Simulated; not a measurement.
# TaSiH₂+ (quintet): correlated methods under varied settings at a displaced geometry (v1)

What do other methods and options give for TaSiH₂+ (quintet) at this geometry, and how long do they take?

Method: the settings change from run to run; program: unnamed code, Gaussian basis.

15 further runs of the same task are left out: 4 that didn't finish, 11 set aside as unsound or not needed. Runs told in other sessions of the task aren't counted.

### Step 1. What is computed

The geometry is a PBE0/def2-TZVP stationary point (not a proven minimum) with its atoms shifted at random (size 0.040 Å). No spin-orbit coupling is included. Elements past krypton take def2 core potentials.

4 atoms, charge 1, spin multiplicity 5.

Atoms are counted from 1 here; the program's logs count them from 0.

Bond lengths: Ta1–Si2 2.491 Å, Si2–H3 1.465 Å, Si2–H4 1.492 Å. Angles: Ta1–Si2–H3 128.2°, Ta1–Si2–H4 125.2°, H3–Si2–H4 106.5°.

### Step 2. HF (UHF)/def2-SVP

Input file in.yaml:

```yaml
crystal:
  periodic: [false, false, false]
  atoms:
    - {symbol: Ta, position_ang: [0.000152, 0.002036, 0.363646]}
    - {symbol: Si, position_ang: [-0.000682, -0.014107, -2.126810]}
    - {symbol: H, position_ang: [0.047282, -1.169800, -3.025274]}
    - {symbol: H, position_ang: [-0.055495, 1.197392, -2.995471]}
basis:
  gaussian: {orbitals: def2-SVP}
total_charge: 1
magnetization: {spin_polarized: true, initial_magnetization: 4}
hamiltonian: {xc: hf}
scf: {lower_state_search: light}
output: {forces: true, orbitals: {seedname: orbitals}}
```

Run with:

```sh
dft run in.yaml --threads 1 --pin off --events-out ev --progress --plain --max-ram 2393MiB
```

Standard output, shortened:

```text
Functional definition: HF
  name "HF"
  cite "Fock, Z. Phys. 61, 126 (1930) doi:10.1007/BF01340294"
  parent pbe
[...]
587 factors; integrals over basis functions are off by at most 1.2e-3 eV
[...]
mean field -9416.41737508 eV, -346.0469558571 hartree, gradient 8.8e-10 eV, S^2 6.012201; 3 other end points of the search recorded, 0 dependent functions left out
[...]
reference -9416.41737508 eV, -346.0469558571 hartree; 16, 12 occupied and 44, 48 virtual orbitals, 587 factors
Total energy: -9416.41737508 eV, -346.0469558571 hartree
Atom 0 at     0.000152     0.002036     0.363646 Å, force     0.002039    -0.011847     0.913891 eV/Å
Atom 1 at    -0.000682    -0.014107    -2.126810 Å, force    -0.023726     0.449005    -0.907355 eV/Å
Atom 2 at     0.047282    -1.169800    -3.025274 Å, force     0.012541    -0.265948    -0.148415 eV/Å
Atom 3 at    -0.055495     1.197392    -2.995471 Å, force     0.009145    -0.171209     0.141879 eV/Å
Dipole moment:     0.000703    -0.006510    -0.003776 e Å
```

It took 4.9 s on 1 thread of Arm Neoverse V1, shared host.

From the report: ⟨S²⟩ of the determinant 6.012 (pure quintet: 6.00).

### Step 3. MP2 on ROHF/def2-SVP

in.yaml, as its differences from that of step 2:

```diff
@@ -10,5 +10,3 @@
 total_charge: 1
-magnetization: {spin_polarized: true, initial_magnetization: 4}
-hamiltonian: {xc: hf}
-scf: {lower_state_search: light}
-output: {forces: true, orbitals: {seedname: orbitals}}
+magnetization: {spin_polarized: false, initial_magnetization: 4}
+correlation: {method: mp2, electrons: outside_noble_gas}
```

Same command.

Standard output, shortened:

```text
Functional definition: HF
  name "HF"
  cite "Fock, Z. Phys. 61, 126 (1930) doi:10.1007/BF01340294"
  parent pbe
[...]
587 factors; integrals over basis functions are off by at most 1.2e-3 eV
[...]
mean field -9416.27912414 eV, -346.0418752288 hartree, gradient 9.7e-10 eV, S^2 6.000000; 14 other end points of the search recorded, 0 dependent functions left out
[...]
9 core orbitals not correlated: weight in the atoms' cores, before any rotation towards them, 0.999 or more for the frozen orbitals, at most 0.000 for the correlated occupied ones
reference -9416.27912414 eV, -346.0418752288 hartree; 7, 3 occupied and 44, 48 virtual orbitals, 587 factors
second order -3.62715824 eV of doubles, -0.01678316 eV of singles
Total energy: -9419.92306554 eV, -346.1757876055 hartree
```

Wall time 11 s (1 thread of Arm Neoverse V1, shared host).

### Step 4. CCSD(T)/def2-SVP

in.yaml, as its differences from that of step 3:

```diff
@@ -10,3 +10,5 @@
 total_charge: 1
-magnetization: {spin_polarized: false, initial_magnetization: 4}
-correlation: {method: mp2, electrons: outside_noble_gas}
+magnetization: {spin_polarized: true, initial_magnetization: 4}
+hamiltonian: {xc: {name: PBE}}
+correlation: {method: ccsd_t, electrons: outside_noble_gas}
+accuracy: high
```

Launched as before.

Standard output, shortened:

```text
Functional definition: PBE
  name "PBE"
  cite "Perdew, Burke & Ernzerhof, Phys. Rev. Lett. 77, 3865 (1996) doi:10.1103/PhysRevLett.77.3865"
  parent pbe
[...]
1196 factors; integrals over basis functions are off by at most 3.8e-9 eV
[...]
mean field -9443.77305694 eV, -347.0522586231 hartree, gradient 2.9e-8 eV, S^2 6.006086; 13 other end points of the search recorded, 0 dependent functions left out
9 core orbitals not correlated: weight in the atoms' cores, before any rotation towards them, 0.999 or more for the frozen orbitals, at most 0.000 for the correlated occupied ones
reference -9415.67257154 eV, -346.0195848318 hartree; 7, 3 occupied and 44, 48 virtual orbitals, 1196 factors
second order -4.15743657 eV of doubles, -0.34138938 eV of singles
cycle   1  -4.79441602 eV  change   -3.0e-1 eV  update   7.0e-2
[...]
cycle  63  -5.01327807 eV  change   8.7e-11 eV  update   1.2e-9
perturbative correction -0.18808000 eV, -0.0069118127 hartree
Total energy: -9420.87392961 eV, -346.2107312156 hartree
```

It took 68 s on 1 thread of Arm Neoverse V1, shared host; peak memory 0.31 GiB.

From the report: ⟨S²⟩ of the determinant 6.006 (pure quintet: 6.00); correlation -5.2014 eV; T1 0.027; largest double amplitude 0.05. The orbitals are Kohn-Sham ones, so correlation energy and T1 don't compare with those on Hartree-Fock orbitals.

### Step 5. The runs in one table

```csv
level,correlated,functions,energy (eV),time
HF (UHF)/def2-SVP,,60,-9416.4174,4.9 s
MP2 on ROHF/def2-SVP,outside noble gas,60,-9419.9231,11 s
CCSD(T)/def2-SVP (on PBE orbitals),outside noble gas,60,-9420.8739,68 s
```

### Step 6. What came out

| quantity | value |
| --- | --- |
| runs | 3 |
| quickest | HF (UHF)/def2-SVP, 4.9 s |
| slowest | CCSD(T)/def2-SVP (on PBE orbitals), 68 s |

In words: Total energies in different bases, with other cores or another treatment of relativity can't be set against each other. CCSD(T)/def2-SVP (on PBE orbitals) took 14 times as long as HF (UHF)/def2-SVP; the jobs differ in more than the method.
